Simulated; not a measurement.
# Bi²⁺ in [Hg] 6p1: an all-electron calculation

Aim: the levels, the sizes of the orbitals and the parts of the energy of the bismuth ion Bi2+.

Method: scalar-relativistic Kohn-Sham, BP86, spin-polarised, spherical densities, point nucleus; open shells are filled with parallel spins first. Code: a radial shooting solver on a logarithmic mesh, Libxc functionals.

### 1 Starting point

- element: bismuth (Z = 83)
- charge: +2
- electrons: 81
- configuration: [Hg] 6p1

The outer shells:

Bi²⁺
```
[Hg] core
6p [↑ ][  ][  ]
```

### 2 Self-consistent calculation

The run's settings:

```text
Z 83
configuration [Hg] 6p1
relativity scalar-relativistic
functional b88,p86
spin polarised
nucleus point
c 137.035999084
```

Run with:

```
$ python run_ks.py task.json out
```

This one command runs every case of the session in turn.

Q: Predict the outcome of this run.

As calculated:

```
                        quantity                   value
                    total energy     -21532.2919 hartree
exchange-correlation share of it                  1.84 %
                            −T/E                  1.1348
          highest occupied level       6p up, -19.764 eV
    most extended occupied level  6p up, <r> = 2.60 bohr
 radius at density 0.001 e/bohr³               3.91 bohr
    maxima of the radial density                       4
         ionisation energy, NIST        25.571 (exp.) eV
```

**Reading.** 6 principal shells are occupied and 4 maxima appear in the radial density; where shells overlap, one shows as a shoulder or not at all. −T/E is 1.135: with relativity the kinetic term as defined here no longer equals −E. Minus the highest eigenvalue, 19.764 eV, is 77 % of the tabulated ionisation energy (25.571 eV); the potential of a semilocal functional falls off too fast, so its top eigenvalue is too shallow. Open shells are spherical and high-spin; term and fine-structure splittings are not resolved. Spin-orbit splitting is averaged out at the scalar-relativistic level.

**Sources of the measured values.**

From NIST: ionisation energy of Bi²⁺ 25.5708 eV.

Time and hardware: the run behind this took 0.45 s (wall time) on one thread (processor not recorded).
